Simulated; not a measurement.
**C: stress in a strained cell**

C is deformed so: equal xy, yz and zx engineering shear strains of -3 %. What stress and forces result, by LAPW, PAW and all-electron datasets made for the crystal?

Computed with an electronic-structure code (DFT LDA, scalar-relativistic, unless a step's input says otherwise).

### 1 Starting point

It takes space group Fd-3m (No. 227, cubic). Conventional cell: a = 3.567 Å, b = 3.567 Å, c = 3.567 Å, α = 90.00°, β = 90.00°, γ = 90.00°. C (site symmetry -43m) has 4 C at 1.54 Å as nearest neighbours.

Structure file:

```
CELL_PARAMETERS angstrom
0.00000 1.78340 1.78340
1.78340 0.00000 1.78340
1.78340 1.78340 0.00000
ATOMIC_POSITIONS crystal
C 0.50000 0.50000 0.50000
C 0.75000 0.75000 0.75000
```

Atoms are numbered in the order of the input: C1, C2.

### 2 The deformed structure

Space group Fd-3m before, R-3m after.

### 3 Full-potential LAPW

input.yaml

```yaml
crystal:
  lattice:
    - [-0.053502, 1.756649, 1.756649]
    - [1.756649, -0.053502, 1.756649]
    - [1.756649, 1.756649, -0.053502]
  atoms:
    - { symbol: C, position: [0.5, 0.5, 0.5] }
    - { symbol: C, position: [0.75, 0.75, 0.75] }
kpoints:
  mp_grid: { grid: [20, 20, 20] }
  band_path:
    path:
      - [0.0, 0.0, 0.0]
      - [0.5, 0.5, 0.5]
      - [0.2579113083, 0.5, 0.7420886917]
      - [-0.2579113083, 0.2579113083, 0.5]
      - [0.0, 0.0, 0.5]
      - [0.0, 0.0, 0.0]
      - [-0.3789556542, 0.0, 0.3789556542]
      - [0.0, 0.3789556542, 0.6210443458]
      - [0.0, 0.5, 0.5]
    npoints: 5
scf:
  occupations: { method: fermi_dirac, width: 0.08 }
hamiltonian:
  xc: lda
  pseudopotentials: { kind: all_electron, lapw: { basis_error: 0.0005 } }
output:
  forces: true
  stress: true
  eigenvalues: true
```

Command:

```
dft run input.yaml --threads 1 --pin off --max-ram 3072MiB --backend cpu --events-out ev --progress --plain --runs-dir out
```

Log, shortened:

```text
LAPW: plane waves up to 11.708 Å⁻¹, error target 5.0e-4 eV per atom; small_component_spin mean_spin; C in spheres of 0.749 Å, 6 of its electrons in bands, Dirac shells []
[...]
Pseudopotentials: kind: all_electron
Pseudopotential: C, LAPW, valence charge 6, Koelling and Harmon's equation, gaussian nucleus
Functional definition: SPW92
[...]
Crystal: 2 atoms, lattice volume = 11.337 Å³
Basis set: ecut = 522.2224734968839 eV, 319 PW (Γ), exchange–correlation at level 2
Bands: 10, of which v1, the nominal top of the filled ones, is band 6 counted from 1 (5 counted from 0)
Symmetry: 12 space group operations
Space group: R-3m (ITA 166), of the structure as read, at distance tolerance 2.2e-5 Å
k-points: 781 of 8000
[...]
SCF iter   1: F=—  HF=-2058.621276 eV  |F-HF|=—  |Δ(HF+E_count)|=         —  Δρ=1.40e-1  dr2=1.60e0  ethr=1.33e-2  ⟨swp⟩=2.0  Hψ=57732  notcnv=0
[...]
SCF iter   5: F=-2057.844852 eV  HF=-2057.844852 eV  |F-HF|=8.50e-9  |Δ(HF+E_count)|=   3.85e-9  Δρ=2.20e-5  dr2=2.31e-8  ethr=2.98e-8  ⟨swp⟩=2.9  Hψ=17899  notcnv=0
[...]
NSCF: frozen V_eff on 41 k-points
SCF converged after 5 iterations
Free energy (F): -2057.844852 eV
[...]
E sigma→0 (E₀):  -2057.844852 eV
Fermi energy:    15.353402 eV
[...]
--- Forces (eV/Å), atoms counted from 1 ---
  atom   1  C     -0.15010838    -0.15010838    -0.15010838
  atom   2  C      0.15010838     0.15010838     0.15010838
[...]
--- Stress (GPa, compression-positive) ---
      -11.527084      17.412398      17.412398
       17.412398     -11.527084      17.412398
       17.412398      17.412398     -11.527084
  P = ⅓ Tr σ = -11.5271 GPa (-115.271 kbar)
--- Band table (eV; the first three rows and the last of 781) ---
  k-point 0: bands = ["-249.5134", "-249.5004", "-7.9466", "13.3351", "13.4000", "13.4000", "18.4748", "18.4748", "19.7056", "27.1555"]
[...]
```

It took 41 s on 1 thread of Arm Neoverse V2, shared host; peak memory 0.8 GiB.

In short: pressure -11.53 GPa; gap 3.99 eV; largest force 0.260 eV/Å.

### 4 Frozen-core PAW

input.yaml

```yaml
crystal:
  lattice:
    - [-0.053502, 1.756649, 1.756649]
    - [1.756649, -0.053502, 1.756649]
    - [1.756649, 1.756649, -0.053502]
  atoms:
    - { symbol: C, position: [0.5, 0.5, 0.5] }
    - { symbol: C, position: [0.75, 0.75, 0.75] }
kpoints:
  mp_grid: { grid: [20, 20, 20] }
scf:
  occupations: { method: fermi_dirac, width: 0.08 }
hamiltonian:
  xc: lda
  pseudopotentials: { kind: paw }
output:
  forces: true
  stress: true
  eigenvalues: true
  efg: { contact_densities: true }
```

Command:

```
dft run input.yaml --threads 1 --pin off --max-ram 3072MiB --backend cpu --events-out ev --progress --plain --runs-dir out
```

Log, shortened:

```text
[...]
Pseudopotentials: kind: paw
Pseudopotential: C, paw, valence charge 4, recommended cutoff 420 eV (normal)
Functional definition: SPW92
[...]
Crystal: 2 atoms, lattice volume = 11.337 Å³
Basis set: ecut = 420 eV, 229 PW (Γ)
Bands: 8, of which v1, the nominal top of the filled ones, is band 4 counted from 1 (3 counted from 0)
Symmetry: 12 space group operations
Space group: R-3m (ITA 166), of the structure as read, at distance tolerance 2.2e-5 Å
k-points: 781 of 8000
[...]
SCF iter   1: F=—  HF=-485.917416 eV  |F-HF|=—  |Δ(HF+E_count)|=         —  Δρ=7.31e-3  dr2=2.16e-3  ethr=1.77e-3  ⟨swp⟩=4.6  Hψ=40142  notcnv=0
[...]
SCF iter   6: F=-485.916782 eV  HF=-485.916782 eV  |F-HF|=6.08e-12  |Δ(HF+E_count)|=   1.07e-9  Δρ=6.51e-7  dr2=1.63e-11  ethr=2.88e-11  ⟨swp⟩=1.1  Hψ=19012  notcnv=0
[...]
SCF converged after 6 iterations
Free energy (F): -485.916782 eV
[...]
E sigma→0 (E₀):  -485.916782 eV
Fermi energy:    15.038874 eV
[...]
--- Forces (eV/Å), atoms counted from 1 ---
  atom   1  C     -0.14924437    -0.14924437    -0.14924437
  atom   2  C      0.14924437     0.14924437     0.14924437
[...]
--- Stress (GPa, compression-positive) ---
      -11.644460      17.390490      17.390490
       17.390490     -11.644460      17.390490
       17.390490      17.390490     -11.644460
  P = ⅓ Tr σ = -11.6445 GPa (-116.445 kbar)
--- PAW observables at the nuclei: V_zz in 10²¹ V/m², potentials from the cell's mean, atoms counted from 1 ---
  atom   1  C  V_zz =    -0.627276   η = 0.0000   by run symmetry: allowed
            electrostatic potential = -419.235618 V   contact ρ = 849.741327 e/Å³
  atom   2  C  V_zz =    -0.627276   η = 0.0000   by run symmetry: allowed
            electrostatic potential = -419.235618 V   contact ρ = 849.741327 e/Å³
--- Band table (eV; the first three rows and the last of 781) ---
  k-point 0: bands = ["-8.2712", "13.0211", "13.0844", "13.0844", "18.1553", "18.1553", "19.3850", "26.8009"]
[...]
```

It took 4.2 s on 1 thread of Arm Neoverse V2, shared host; peak memory 0.35 GiB.

In short: pressure -11.64 GPa; gap on the k mesh 3.99 eV; largest force 0.258 eV/Å; Vzz C1 -0.63 (η = 0.00) (10²¹ V/m²).

### 5 All-electron PAW on datasets made for the crystal

Changes to input.yaml since step 4:

```diff
@@ -14,3 +14,3 @@
   xc: lda
-  pseudopotentials: { kind: paw }
+  pseudopotentials: { kind: all_electron, datasets: crystal }
 output:
```

Command:

```
dft run input.yaml --threads 1 --pin off --max-ram 3072MiB --backend cpu --events-out ev --progress --plain --runs-dir out
```

Log, shortened:

```text
[...]
Pseudopotentials: kind: all_electron
Pseudopotential: C, paw, valence charge 4, recommended cutoff 580 eV (normal), Koelling and Harmon's equation, gaussian nucleus
Functional definition: SPW92
[...]
Crystal: 2 atoms, lattice volume = 11.337 Å³
Basis set: ecut = 580 eV, 337 PW (Γ)
Bands: 8, of which v1, the nominal top of the filled ones, is band 4 counted from 1 (3 counted from 0)
Symmetry: 12 space group operations
Space group: R-3m (ITA 166), of the structure as read, at distance tolerance 2.2e-5 Å
k-points: 781 of 8000
[...]
SCF iter   1: F=—  HF=-2058.409478 eV  |F-HF|=—  |Δ(HF+E_count)|=         —  Δρ=1.50e-1  dr2=1.74e0  ethr=2.14e-2  ⟨swp⟩=2.0  Hψ=37787  notcnv=0
[...]
SCF iter   6: F=-2057.845326 eV  HF=-2057.845326 eV  |F-HF|=7.30e-9  |Δ(HF+E_count)|=   3.15e-6  Δρ=2.26e-5  dr2=6.03e-9  ethr=2.51e-9  ⟨swp⟩=3.0  Hψ=12232  notcnv=0
[...]
SCF converged after 6 iterations
[...]
  The terms above E_closure are by the made datasets' own strengths, without shells solved beside the bands.
--- Forces (eV/Å), atoms counted from 1 ---
  atom   1  C     -0.15000919    -0.15000919    -0.15000919
  atom   2  C      0.15000919     0.15000919     0.15000919
[...]
--- Stress (GPa, compression-positive) ---
      -11.528205      17.410875      17.410875
       17.410875     -11.528205      17.410875
       17.410875      17.410875     -11.528205
  P = ⅓ Tr σ = -11.5282 GPa (-115.282 kbar)
--- PAW observables at the nuclei: V_zz in 10²¹ V/m², potentials from the cell's mean, atoms counted from 1 ---
  atom   1  C  V_zz =    -0.627109   η = 0.0000   by run symmetry: allowed
            electrostatic potential = -417.176766 V   contact ρ = 849.895578 e/Å³
  atom   2  C  V_zz =    -0.627109   η = 0.0000   by run symmetry: allowed
            electrostatic potential = -417.176766 V   contact ρ = 849.895578 e/Å³
--- Band table (eV; the first three rows and the last of 781) ---
  k-point 0: bands = ["-7.9467", "13.3348", "13.3999", "13.3999", "18.4747", "18.4747"]
[...]
```

Wall time 25 s (1 thread of Arm Neoverse V2, shared host); peak memory 0.71 GiB.

This run gives: pressure -11.53 GPa; gap on the k mesh 3.99 eV; largest force 0.260 eV/Å; Vzz C1 -0.63 (η = 0.00) (10²¹ V/m²).

### 6 Stress and forces compared

Stress (GPa, compression positive):

```csv
method,xx,yy,zz,yz,xz,xy
LAPW,-11.53,-11.53,-11.53,17.41,17.41,17.41
PAW,-11.64,-11.64,-11.64,17.39,17.39,17.39
crystal datasets,-11.53,-11.53,-11.53,17.41,17.41,17.41
```

Forces (eV/Å):

```csv
atom,LAPW x,LAPW y,LAPW z,PAW x,PAW y,PAW z,crystal datasets x,crystal datasets y,crystal datasets z
C1,-0.150,-0.150,-0.150,-0.149,-0.149,-0.149,-0.150,-0.150,-0.150
C2,0.150,0.150,0.150,0.149,0.149,0.149,0.150,0.150,0.150
```

| method | pressure (GPa) | gap on the k mesh (eV) | largest force (eV/Å) | Vzz C1 (10²¹ V/m²) | SCF cycles, all passes |
| --- | --- | --- | --- | --- | --- |
| LAPW | -11.53 | 3.99 | 0.260 | – | 5 |
| PAW | -11.64 | 3.99 | 0.258 | -0.63 | 6 |
| crystal datasets | -11.53 | 3.99 | 0.260 | -0.63 | 6 |

### 7 Summary of results

| quantity | value |
| --- | --- |
| pressure | LAPW -11.53, PAW -11.64, crystal datasets -11.53 GPa |
| largest shear or deviatoric stress (LAPW) | 17.41 GPa |

What this shows: The largest part of the stress beyond the pressure is 17.41 GPa in size; the atoms are carried along and not relaxed. No run of the undeformed cell stands beside it, so the pressure holds what the given cell had before the change. PAW: stress within 0.12 GPa of LAPW, forces within 1 meV/Å. Crystal datasets: stress within 0.01 GPa of LAPW, forces within 1 meV/Å.
